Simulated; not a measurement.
# CH7ClSSi2: single points with varied inputs

Aim: run CH7ClSSi2 under a spread of inputs, and see what each costs and gives.

Computed with an electronic-structure code, Gaussian basis. Level: the settings change from run to run.

## Step 1: The relaxed structure

The geometry comes from an earlier relaxation with PBE0-D4 in a triple-zeta def2 set; it is a stationary point, not always the lowest conformer.

SMILES `C[SiH2]S[SiH2]Cl`, 12 atoms, charge 0, spin multiplicity 1.

Atoms are counted from 1 here; the program's logs count them from 0.

Bond lengths: C1–Si2 1.861 Å, C1–H6 1.092 Å, C1–H7 1.093 Å, C1–H8 1.092 Å, Si2–S3 2.154 Å, Si2–H9 1.486 Å, Si2–H10 1.485 Å, S3–Si4 2.115 Å, Si4–Cl5 2.055 Å, Si4–H11 1.478 Å, Si4–H12 1.481 Å. Angles: Si2–C1–H6 110.8°, Si2–C1–H7 110.0°, Si2–C1–H8 110.8°, H6–C1–H7 108.3°, H6–C1–H8 108.5°, H7–C1–H8 108.4°, C1–Si2–S3 107.0°, C1–Si2–H9 111.5°, C1–Si2–H10 111.6°, S3–Si2–H9 108.8°, S3–Si2–H10 109.3°, H9–Si2–H10 108.5°, Si2–S3–Si4 98.6°, S3–Si4–Cl5 112.5°, S3–Si4–H11 107.2°, S3–Si4–H12 110.8°, Cl5–Si4–H11 107.8°, Cl5–Si4–H12 106.6° and more.

Geometry (Å):

```mol
CH7ClSSi2
  3D, bonds by distance, orders not assigned

 12 11  0  0  0  0  0  0  0  0999 V2000
    0.8887    2.1543    0.6370 C   0  0
   -0.1419    0.7612   -0.0424 Si  0  0
    1.0157   -1.0426    0.1715 S   0  0
   -0.4166   -2.4248   -0.5440 Si  0  0
   -1.8810   -2.8294    0.8403 Cl  0  0
    1.8300    2.2421    0.0908 H   0  0
    0.3471    3.0991    0.5433 H   0  0
    1.1142    1.9899    1.6925 H   0  0
   -0.4525    0.9642   -1.4817 H   0  0
   -1.4207    0.6140    0.6987 H   0  0
    0.2975   -3.6876   -0.8280 H   0  0
   -1.1034   -1.8955   -1.7442 H   0  0
  1  2  8  0
  2  3  8  0
  3  4  8  0
  4  5  8  0
  1  6  8  0
  1  7  8  0
  1  8  8  0
  2  9  8  0
  2 10  8  0
  4 11  8  0
  4 12  8  0
M  END
```

## Step 2: PBE0/x2c-TZVPPall

The input, in.yaml:

```yaml
crystal:
  periodic: [false, false, false]
  atoms:
    - {symbol: C, position_ang: [0.888664, 2.154339, 0.637017]}
    - {symbol: Si, position_ang: [-0.141882, 0.761207, -0.042391]}
    - {symbol: S, position_ang: [1.015701, -1.042603, 0.171529]}
    - {symbol: Si, position_ang: [-0.416578, -2.424814, -0.543970]}
    - {symbol: Cl, position_ang: [-1.881039, -2.829403, 0.840270]}
    - {symbol: H, position_ang: [1.830035, 2.242130, 0.090844]}
    - {symbol: H, position_ang: [0.347120, 3.099064, 0.543329]}
    - {symbol: H, position_ang: [1.114213, 1.989934, 1.692473]}
    - {symbol: H, position_ang: [-0.452482, 0.964176, -1.481723]}
    - {symbol: H, position_ang: [-1.420723, 0.613964, 0.698695]}
    - {symbol: H, position_ang: [0.297484, -3.687566, -0.827972]}
    - {symbol: H, position_ang: [-1.103412, -1.895529, -1.744201]}
basis:
  gaussian: {orbitals: x2c-TZVPPall}
hamiltonian: {xc: {name: PBE0}}
output: {forces: true}
```

Command:

```console
> dft run in.yaml --threads 4 --pin off --events-out ev --progress --plain --max-ram 10444MiB
```

The log of the run:

```text
Functional definition: PBE0
  name "PBE0"
  cite "Adamo & Barone, J. Chem. Phys. 110, 6158 (1999) doi:10.1063/1.478522"
  cite "Perdew, Burke & Ernzerhof, Phys. Rev. Lett. 77, 3865 (1996) doi:10.1103/PhysRevLett.77.3865"
  parent pbe
  parameter a = 0.25
  parameter kappa = 0.804
  parameter beta = 0.06672455060314922
  exchange = (1 - a)*pbe_x(kappa = kappa, mu = beta*pi^2/3) + a*exact_x
  correlation = pbe_c(beta = beta)
1808 factors; their error is unknown
mean field evaluation 1: about -40350.0321 eV, gradient 4.8e1 eV
mean field evaluation 2: about -40348.4904 eV, gradient 5.0e1 eV
mean field evaluation 4: about -40355.1469 eV, gradient 2.4e0 eV
mean field evaluation 8: about -40355.1618 eV, gradient 2.8e-2 eV
mean field evaluation 16: about -40355.2385 eV, gradient 1.5e-4 eV
mean field -40355.23851682 eV, -1483.0276617300 hartree, gradient 2.4e-5 eV, S^2 0.000000; 0 other end points of the search recorded, 0 dependent functions left out
the calculation of the forces begins
reference -40355.23855284 eV, -1483.0276630537 hartree; 37, 37 occupied and 260, 260 virtual orbitals, 1808 factors
Total energy: -40355.23855284 eV, -1483.0276630537 hartree
Relativity: scalar
Atom 0 at     0.888664     2.154339     0.637017 Å, force     0.014011     0.026632     0.009723 eV/Å
Atom 1 at    -0.141882     0.761207    -0.042391 Å, force    -0.014801     0.017719    -0.007047 eV/Å
Atom 2 at     1.015701    -1.042603     0.171529 Å, force     0.025722    -0.011807    -0.002444 eV/Å
Atom 3 at    -0.416578    -2.424814    -0.543970 Å, force    -0.005016    -0.013423    -0.020712 eV/Å
Atom 4 at    -1.881039    -2.829403     0.840270 Å, force    -0.021012    -0.021451     0.010035 eV/Å
Atom 5 at     1.830035     2.242130     0.090844 Å, force    -0.022937     0.001630     0.016620 eV/Å
Atom 6 at     0.347120     3.099064     0.543329 Å, force     0.015769    -0.020297     0.003708 eV/Å
Atom 7 at     1.114213     1.989934     1.692473 Å, force    -0.004740     0.008057    -0.026173 eV/Å
Atom 8 at    -0.452482     0.964176    -1.481723 Å, force     0.001009     0.003810     0.012974 eV/Å
Atom 9 at    -1.420723     0.613964     0.698695 Å, force     0.010244     0.008725    -0.008166 eV/Å
Atom 10 at     0.297484    -3.687566    -0.827972 Å, force    -0.005552     0.014392     0.001791 eV/Å
Atom 11 at    -1.103412    -1.895529    -1.744201 Å, force     0.007303    -0.013988     0.009691 eV/Å
Dipole moment:     0.115467     0.347713    -0.121886 e Å
```

It took 8.5 s on 4 threads of Arm Neoverse V1, shared host; peak memory 1.1 GiB.

Largest force 0.032 eV/Å, dipole 1.85 D.

## Step 3: B2PLYP/cc-pVDZ

This run has charge -1, multiplicity 2.

in.yaml, as its differences from that of step 2:

```diff
@@ -16,4 +16,6 @@
 basis:
-  gaussian: {orbitals: x2c-TZVPPall}
-hamiltonian: {xc: {name: PBE0}}
+  gaussian: {orbitals: cc-pVDZ}
+total_charge: -1
+magnetization: {spin_polarized: true, initial_magnetization: 1}
+hamiltonian: {xc: {name: B2PLYP}}
 output: {forces: true}
```

The command is unchanged.

The log of the run:

```text
Functional definition: B2PLYP
  name "B2PLYP"
  cite "Grimme, J. Chem. Phys. 124, 034108 (2006) doi:10.1063/1.2148954"
  cite "Becke, Phys. Rev. A 38, 3098 (1988) doi:10.1103/PhysRevA.38.3098"
  cite "Lee, Yang & Parr, Phys. Rev. B 37, 785 (1988) doi:10.1103/PhysRevB.37.785"
  parameter a = 0.53
  parameter c = 0.27
  exchange = (1 - a)*b88_x + a*exact_x
  correlation = (1 - c)*lyp_c + c*(mp2_os + mp2_ss)
1185 factors; integrals over basis functions are off by at most 1.0e-3 eV
mean field evaluation 1: about -40240.1201 eV, gradient 2.2e1 eV
mean field evaluation 2: about -40240.1745 eV, gradient 2.2e1 eV
mean field evaluation 4: about -40242.9852 eV, gradient 1.9e0 eV
mean field evaluation 8: about -40243.1001 eV, gradient 4.0e-1 eV
mean field evaluation 16: about -40243.1813 eV, gradient 1.3e-1 eV
mean field evaluation 32: about -40243.1823 eV, gradient 1.9e-3 eV
mean field evaluation 64: about -40243.1083 eV, gradient 5.2e-1 eV
mean field -40243.18230682 eV, -1478.9096719669 hartree, gradient 5.1e-6 eV, S^2 0.753494; 8 other end points of the search recorded, 0 dependent functions left out
21 core orbitals not correlated: weight in the atoms' cores, before any rotation towards them, 1.000 or more for the frozen orbitals, at most 0.000 for the correlated occupied ones
reference -40243.18249648 eV, -1478.9096789367 hartree; 17, 16 occupied and 83, 84 virtual orbitals, 1185 factors
second order -21.39047930 eV of doubles, -0.00000000 eV of singles
the calculation of the forces begins
Total energy: -40248.95792589 eV, -1479.1219220528 hartree
Atom 0 at     0.888664     2.154339     0.637017 Å, force     0.435637     0.264836     0.000235 eV/Å
Atom 1 at    -0.141882     0.761207    -0.042391 Å, force    -1.920889    -0.679153    -0.652518 eV/Å
Atom 2 at     1.015701    -1.042603     0.171529 Å, force     2.137618    -0.512874     0.644394 eV/Å
Atom 3 at    -0.416578    -2.424814    -0.543970 Å, force     0.925671     1.091776    -1.721706 eV/Å
Atom 4 at    -1.881039    -2.829403     0.840270 Å, force    -1.829615    -1.011079     1.417438 eV/Å
Atom 5 at     1.830035     2.242130     0.090844 Å, force     0.528764     0.154958    -0.215110 eV/Å
Atom 6 at     0.347120     3.099064     0.543329 Å, force    -0.141281     0.205304    -0.011526 eV/Å
Atom 7 at     1.114213     1.989934     1.692473 Å, force     0.092731    -0.078236     0.417975 eV/Å
Atom 8 at    -0.452482     0.964176    -1.481723 Å, force    -0.054631     0.739742    -0.315443 eV/Å
Atom 9 at    -1.420723     0.613964     0.698695 Å, force    -0.142894     0.146858     0.122674 eV/Å
Atom 10 at     0.297484    -3.687566    -0.827972 Å, force     0.136433    -0.393686     0.345873 eV/Å
Atom 11 at    -1.103412    -1.895529    -1.744201 Å, force    -0.167544     0.071555    -0.032286 eV/Å
Dipole moment:     0.118814     0.158551     0.111004 e Å
```

Run time: 28 s. Hardware: 4 threads of Arm Neoverse V1, shared host; peak memory 0.66 GiB.

Largest force 2.526 eV/Å, ⟨S²⟩ 0.753.

## Step 4: revPBE0/def2-mTZVPP

Options: density fitting with cc-pVTZ-jkfit, high accuracy.

in.yaml, as its differences from that of step 3:

```diff
@@ -16,6 +16,4 @@
 basis:
-  gaussian: {orbitals: cc-pVDZ}
-total_charge: -1
-magnetization: {spin_polarized: true, initial_magnetization: 1}
-hamiltonian: {xc: {name: B2PLYP}}
-output: {forces: true}
+  gaussian: {orbitals: def2-mTZVPP, fitting: {mean_field: cc-pVTZ-jkfit}}
+hamiltonian: {xc: {name: revPBE0}}
+accuracy: high
```

Launched as before.

The log of the run:

```text
Functional definition: revPBE0
  name "revPBE0"
  cite "Zhang & Yang, Phys. Rev. Lett. 80, 890 (1998) doi:10.1103/PhysRevLett.80.890"
  cite "Adamo & Barone, J. Chem. Phys. 110, 6158 (1999) doi:10.1063/1.478522"
  cite "Perdew, Burke & Ernzerhof, Phys. Rev. Lett. 77, 3865 (1996) doi:10.1103/PhysRevLett.77.3865"
  parameter a = 0.25
  parameter kappa = 1.245
  parameter beta = 0.06672455060314922
  exchange = (1 - a)*pbe_x(kappa = kappa, mu = beta*pi^2/3) + a*exact_x
  correlation = pbe_c(beta = beta)
773 factors; integrals over basis functions are off by at most 2.6e-1 eV
mean field evaluation 1: about -40257.5216 eV, gradient 4.3e1 eV
mean field evaluation 2: about -40256.4727 eV, gradient 4.5e1 eV
mean field evaluation 4: about -40261.6353 eV, gradient 1.8e0 eV
mean field evaluation 8: about -40261.6447 eV, gradient 1.7e-2 eV
mean field evaluation 16: about -40261.6447 eV, gradient 2.6e-6 eV
mean field -40261.64466309 eV, -1479.5881510456 hartree, gradient 4.2e-8 eV, S^2 0.000000; 0 other end points of the search recorded, 0 dependent functions left out
reference -40261.64466734 eV, -1479.5881512019 hartree; 37, 37 occupied and 125, 125 virtual orbitals, 773 factors
Total energy: -40261.64466734 eV, -1479.5881512019 hartree
```

It took 4.1 s on 4 threads of Arm Neoverse V1, shared host; peak memory 0.66 GiB.

## Step 5: HSE06/cc-pVTZ-DK

This run has charge -1, multiplicity 2, restricted open-shell orbitals, atoms shaken by 0.03 Å.

The input, in.yaml:

```yaml
crystal:
  periodic: [false, false, false]
  atoms:
    - {symbol: C, position_ang: [0.892689, 2.115207, 0.614867]}
    - {symbol: Si, position_ang: [-0.121620, 0.724610, -0.075264]}
    - {symbol: S, position_ang: [0.997948, -1.087609, 0.125581]}
    - {symbol: Si, position_ang: [-0.437552, -2.429128, -0.542442]}
    - {symbol: Cl, position_ang: [-1.864221, -2.758521, 0.808669]}
    - {symbol: H, position_ang: [1.857278, 2.234776, 0.158656]}
    - {symbol: H, position_ang: [0.369419, 3.066105, 0.540141]}
    - {symbol: H, position_ang: [1.103229, 1.993026, 1.673479]}
    - {symbol: H, position_ang: [-0.473307, 0.954754, -1.424761]}
    - {symbol: H, position_ang: [-1.436807, 0.631885, 0.728405]}
    - {symbol: H, position_ang: [0.329021, -3.699429, -0.888924]}
    - {symbol: H, position_ang: [-1.084508, -1.895822, -1.746831]}
basis:
  gaussian: {orbitals: cc-pVTZ-DK}
total_charge: -1
magnetization: {spin_polarized: false, initial_magnetization: 1}
hamiltonian: {xc: {name: HSE06}}
output: {forces: true}
```

Same command.

The log of the run:

```text
Functional definition: HSE06
  name "HSE06"
  cite "Heyd, Scuseria & Ernzerhof, J. Chem. Phys. 118, 8207 (2003) doi:10.1063/1.1564060"
  cite "Krukau, Vydrov, Izmaylov & Scuseria, J. Chem. Phys. 125, 224106 (2006) doi:10.1063/1.2404663"
  cite "Heyd & Scuseria, J. Chem. Phys. 120, 7274 (2004) doi:10.1063/1.1668634"
  cite "Ernzerhof & Perdew, J. Chem. Phys. 109, 3313 (1998) doi:10.1063/1.476928"
  cite "Perdew, Burke & Ernzerhof, Phys. Rev. Lett. 77, 3865 (1996) doi:10.1103/PhysRevLett.77.3865"
  parent pbe
  parameter a = 0.25
  parameter omega = 0.11/bohr
  # The whole range is PBE's own exchange, as in plane waves. The composition of these papers is wPBEh.
  exchange = pbe_x - a*pbe_x_sr(omega) + a*exact_x_sr(omega)
  correlation = pbe_c
1756 factors; their error is unknown
131 factors; integrals over basis functions are off by at most 4.4e-7 eV
mean field evaluation 1: about -40347.7965 eV, gradient 4.3e1 eV
mean field evaluation 2: about -40341.2744 eV, gradient 6.0e1 eV
mean field evaluation 4: about -40351.7229 eV, gradient 1.2e1 eV
mean field evaluation 8: about -40352.6742 eV, gradient 4.8e-1 eV
mean field evaluation 16: about -40352.8173 eV, gradient 1.1e-2 eV
mean field evaluation 32: about -40352.8173 eV, gradient 1.1e-5 eV
mean field evaluation 64: about -40352.7371 eV, gradient 4.1e0 eV
mean field -40352.81728275 eV, -1482.9386830192 hartree, gradient 6.1e-6 eV, S^2 0.750000; 12 other end points of the search recorded, 0 dependent functions left out
the calculation of the forces begins
reference -40352.81733248 eV, -1482.9386848466 hartree; 38, 37 occupied and 226, 227 virtual orbitals, 1756 factors
Total energy: -40352.81733248 eV, -1482.9386848466 hartree
Relativity: scalar
Atom 0 at     0.892689     2.115207     0.614867 Å, force     0.328067     0.370688     0.641514 eV/Å
Atom 1 at    -0.121620     0.724610    -0.075264 Å, force    -2.609051    -0.507927     1.061234 eV/Å
Atom 2 at     0.997948    -1.087609     0.125581 Å, force     2.163003    -0.761201     0.717893 eV/Å
Atom 3 at    -0.437552    -2.429128    -0.542442 Å, force     1.115031     0.737786    -1.892310 eV/Å
Atom 4 at    -1.864221    -2.758521     0.808669 Å, force    -1.349077    -0.759297     1.288855 eV/Å
Atom 5 at     1.857278     2.234776     0.158656 Å, force     0.746474     0.071270    -0.613596 eV/Å
Atom 6 at     0.369419     3.066105     0.540141 Å, force    -0.237958     0.001717    -0.240952 eV/Å
Atom 7 at     1.103229     1.993026     1.673479 Å, force    -0.046237    -0.268445     0.510800 eV/Å
Atom 8 at    -0.473307     0.954754    -1.424761 Å, force    -0.245300     0.727630    -1.693789 eV/Å
Atom 9 at    -1.436807     0.631885     0.728405 Å, force     0.594166     0.356380    -0.156053 eV/Å
Atom 10 at     0.329021    -3.699429    -0.888924 Å, force    -0.084028    -0.140527     0.608943 eV/Å
Atom 11 at    -1.084508    -1.895822    -1.746831 Å, force    -0.375090     0.171925    -0.232539 eV/Å
Dipole moment:    -0.039624    -0.379901     0.099387 e Å
```

It took 45 s on 4 threads of Arm Neoverse V1, shared host; peak memory 1.5 GiB.

Largest force 2.862 eV/Å.

## Step 6: LC-wPBE/def2-TZVPD

This run has unrestricted orbitals, coordinates scaled by 1.05.

The input, in.yaml:

```yaml
crystal:
  periodic: [false, false, false]
  atoms:
    - {symbol: C, position_ang: [0.933097, 2.262055, 0.668868]}
    - {symbol: Si, position_ang: [-0.148976, 0.799268, -0.044510]}
    - {symbol: S, position_ang: [1.066486, -1.094733, 0.180105]}
    - {symbol: Si, position_ang: [-0.437407, -2.546054, -0.571168]}
    - {symbol: Cl, position_ang: [-1.975091, -2.970873, 0.882283]}
    - {symbol: H, position_ang: [1.921537, 2.354236, 0.095386]}
    - {symbol: H, position_ang: [0.364476, 3.254017, 0.570495]}
    - {symbol: H, position_ang: [1.169924, 2.089431, 1.777097]}
    - {symbol: H, position_ang: [-0.475106, 1.012385, -1.555809]}
    - {symbol: H, position_ang: [-1.491760, 0.644662, 0.733630]}
    - {symbol: H, position_ang: [0.312358, -3.871944, -0.869370]}
    - {symbol: H, position_ang: [-1.158582, -1.990305, -1.831411]}
basis:
  gaussian: {orbitals: def2-TZVPD}
magnetization: {spin_polarized: true, initial_magnetization: 0}
hamiltonian: {xc: {name: LC-wPBE}}
output: {forces: true}
```

Same command.

The log of the run:

```text
Functional definition: LC-wPBE
  name "LC-wPBE"
  cite "Vydrov & Scuseria, J. Chem. Phys. 125, 234109 (2006) doi:10.1063/1.2409292"
  cite "Heyd & Scuseria, J. Chem. Phys. 120, 7274 (2004) doi:10.1063/1.1668634"
  cite "Ernzerhof & Perdew, J. Chem. Phys. 109, 3313 (1998) doi:10.1063/1.476928"
  cite "Perdew, Burke & Ernzerhof, Phys. Rev. Lett. 77, 3865 (1996) doi:10.1103/PhysRevLett.77.3865"
  parent pbe
  parameter omega = 0.4/bohr
  exchange = pbe_x_sr(omega) + exact_x_lr(omega)
  correlation = pbe_c
1654 factors; their error is unknown
759 factors; integrals over basis functions are off by at most 3.7e-5 eV
mean field evaluation 1: about -40253.6201 eV, gradient 2.4e1 eV
mean field evaluation 2: about -40255.1390 eV, gradient 1.8e1 eV
mean field evaluation 4: about -40256.5706 eV, gradient 5.1e-1 eV
mean field evaluation 8: about -40256.5786 eV, gradient 4.1e-2 eV
mean field evaluation 16: about -40256.5469 eV, gradient 7.8e-5 eV
mean field -40256.54685492 eV, -1479.4008100510 hartree, gradient 7.8e-5 eV, S^2 0.000000; 0 other end points of the search recorded, 0 dependent functions left out
the calculation of the forces begins
reference -40256.54685494 eV, -1479.4008100514 hartree; 37, 37 occupied and 241, 241 virtual orbitals, 1654 factors
Total energy: -40256.54685494 eV, -1479.4008100514 hartree
Atom 0 at     0.933097     2.262055     0.668868 Å, force     0.098138     0.086325     0.050807 eV/Å
Atom 1 at    -0.148976     0.799268    -0.044510 Å, force     0.286263     0.055341     0.147195 eV/Å
Atom 2 at     1.066486    -1.094733     0.180105 Å, force    -2.009172     0.147364    -0.693187 eV/Å
Atom 3 at    -0.437407    -2.546054    -0.571168 Å, force     0.001916     0.174943     0.334425 eV/Å
Atom 4 at    -1.975091    -2.970873     0.882283 Å, force     1.290576     0.370968    -1.191750 eV/Å
Atom 5 at     1.921537     2.354236     0.095386 Å, force    -1.463658    -0.160880     0.827029 eV/Å
Atom 6 at     0.364476     3.254017     0.570495 Å, force     0.803518    -1.475329     0.127330 eV/Å
Atom 7 at     1.169924     2.089431     1.777097 Å, force    -0.366886     0.223366    -1.634414 eV/Å
Atom 8 at    -0.475106     1.012385    -1.555809 Å, force     0.303397    -0.196705     1.243009 eV/Å
Atom 9 at    -1.491760     0.644662     0.733630 Å, force     1.137909     0.099398    -0.628953 eV/Å
Atom 10 at     0.312358    -3.871944    -0.869370 Å, force    -0.660298     1.130117     0.307090 eV/Å
Atom 11 at    -1.158582    -1.990305    -1.831411 Å, force     0.578296    -0.454909     1.111419 eV/Å
Dipole moment:     0.118177     0.381011    -0.212668 e Å
```

Wall time 12 s (4 threads of Arm Neoverse V1, shared host); peak memory 1 GiB.

Largest force 2.130 eV/Å, dipole 2.17 D, ⟨S²⟩ 0.000.

## Step 7: wB97/def2-TZVPD

This run has a point charge of 2.00 e beside it.

The input, in.yaml:

```yaml
crystal:
  periodic: [false, false, false]
  atoms:
    - {symbol: C, position_ang: [0.888664, 2.154339, 0.637017]}
    - {symbol: Si, position_ang: [-0.141882, 0.761207, -0.042391]}
    - {symbol: S, position_ang: [1.015701, -1.042603, 0.171529]}
    - {symbol: Si, position_ang: [-0.416578, -2.424814, -0.543970]}
    - {symbol: Cl, position_ang: [-1.881039, -2.829403, 0.840270]}
    - {symbol: H, position_ang: [1.830035, 2.242130, 0.090844]}
    - {symbol: H, position_ang: [0.347120, 3.099064, 0.543329]}
    - {symbol: H, position_ang: [1.114213, 1.989934, 1.692473]}
    - {symbol: H, position_ang: [-0.452482, 0.964176, -1.481723]}
    - {symbol: H, position_ang: [-1.420723, 0.613964, 0.698695]}
    - {symbol: H, position_ang: [0.297484, -3.687566, -0.827972]}
    - {symbol: H, position_ang: [-1.103412, -1.895529, -1.744201]}
basis:
  gaussian: {orbitals: def2-TZVPD, point_charges: [{charge: 2.00, position_ang: [5.386, -0.826, 0.445]}]}
hamiltonian: {xc: {name: wB97}}
output: {forces: true}
```

Same command.

The log of the run:

```text
Functional definition: wB97
  name "wB97"
  cite "Chai & Head-Gordon, J. Chem. Phys. 128, 084106 (2008) doi:10.1063/1.2834918"
  cite "Becke, J. Chem. Phys. 107, 8554 (1997) doi:10.1063/1.475007"
  parameter omega = 0.4/bohr
  parameter cx1 = 1.13116
  parameter cx2 = -2.74915
  parameter cx3 = 12.0900
  parameter cx4 = -5.71642
  parameter css1 = -2.55352
  parameter css2 = 11.8926
  parameter css3 = -26.9452
  parameter css4 = 17.0927
  parameter cos1 = 3.99051
  parameter cos2 = -17.0066
  parameter cos3 = 1.07292
  parameter cos4 = 8.88211
  # The coefficients of nought are those of the uniform gas.
  exchange = spin_sum(e_x_unif_sr(omega)*poly(b97_u_x, 1, cx1, cx2, cx3, cx4)) + exact_x_lr(omega)
  correlation = spin_sum(e_c_pw_same_spin*poly(b97_u_same, 1, css1, css2, css3, css4))
      + integral(e_c_pw_opposite_spin*poly(b97_u_opposite, 1, cos1, cos2, cos3, cos4))
1654 factors; their error is unknown
758 factors; integrals over basis functions are off by at most 4.1e-5 eV
mean field evaluation 1: about -40266.2137 eV, gradient 3.5e1 eV
mean field evaluation 2: about -40268.0852 eV, gradient 2.4e1 eV
mean field evaluation 4: about -40269.4051 eV, gradient 8.7e-1 eV
mean field evaluation 8: about -40269.4163 eV, gradient 1.1e-1 eV
mean field evaluation 16: about -40269.3866 eV, gradient 1.9e-3 eV
mean field -40269.38660772 eV, -1479.8726622632 hartree, gradient 5.1e-5 eV, S^2 0.000000; 0 other end points of the search recorded, 0 dependent functions left out
the calculation of the forces begins
reference -40269.38658565 eV, -1479.8726614521 hartree; 37, 37 occupied and 241, 241 virtual orbitals, 1654 factors
Total energy: -40269.38658565 eV, -1479.8726614521 hartree
Atom 0 at     0.888664     2.154339     0.637017 Å, force     0.077903    -0.247357     0.068961 eV/Å
Atom 1 at    -0.141882     0.761207    -0.042391 Å, force    -0.558651     0.869253    -0.180119 eV/Å
Atom 2 at     1.015701    -1.042603     0.171529 Å, force     1.010547     0.199949     0.361872 eV/Å
Atom 3 at    -0.416578    -2.424814    -0.543970 Å, force    -1.129044    -1.187712    -0.158760 eV/Å
Atom 4 at    -1.881039    -2.829403     0.840270 Å, force     0.609471     0.297582    -0.299028 eV/Å
Atom 5 at     1.830035     2.242130     0.090844 Å, force     0.057372     0.111285    -0.107907 eV/Å
Atom 6 at     0.347120     3.099064     0.543329 Å, force     0.042844    -0.012249    -0.003924 eV/Å
Atom 7 at     1.114213     1.989934     1.692473 Å, force    -0.034374     0.046208     0.075544 eV/Å
Atom 8 at    -0.452482     0.964176    -1.481723 Å, force     0.176849    -0.157926     0.119086 eV/Å
Atom 9 at    -1.420723     0.613964     0.698695 Å, force     0.238344    -0.206312    -0.002167 eV/Å
Atom 10 at     0.297484    -3.687566    -0.827972 Å, force     0.108981     0.178549     0.047643 eV/Å
Atom 11 at    -1.103412    -1.895529    -1.744201 Å, force     0.231559     0.152673     0.149885 eV/Å
Dipole moment:    -1.066176     0.331076    -0.218829 e Å
```

Run time: 17 s. Hardware: 4 threads of Arm Neoverse V1, shared host; peak memory 0.89 GiB.

Largest force 1.646 eV/Å, dipole 5.46 D.

(Part 1 of 2 ends here.)
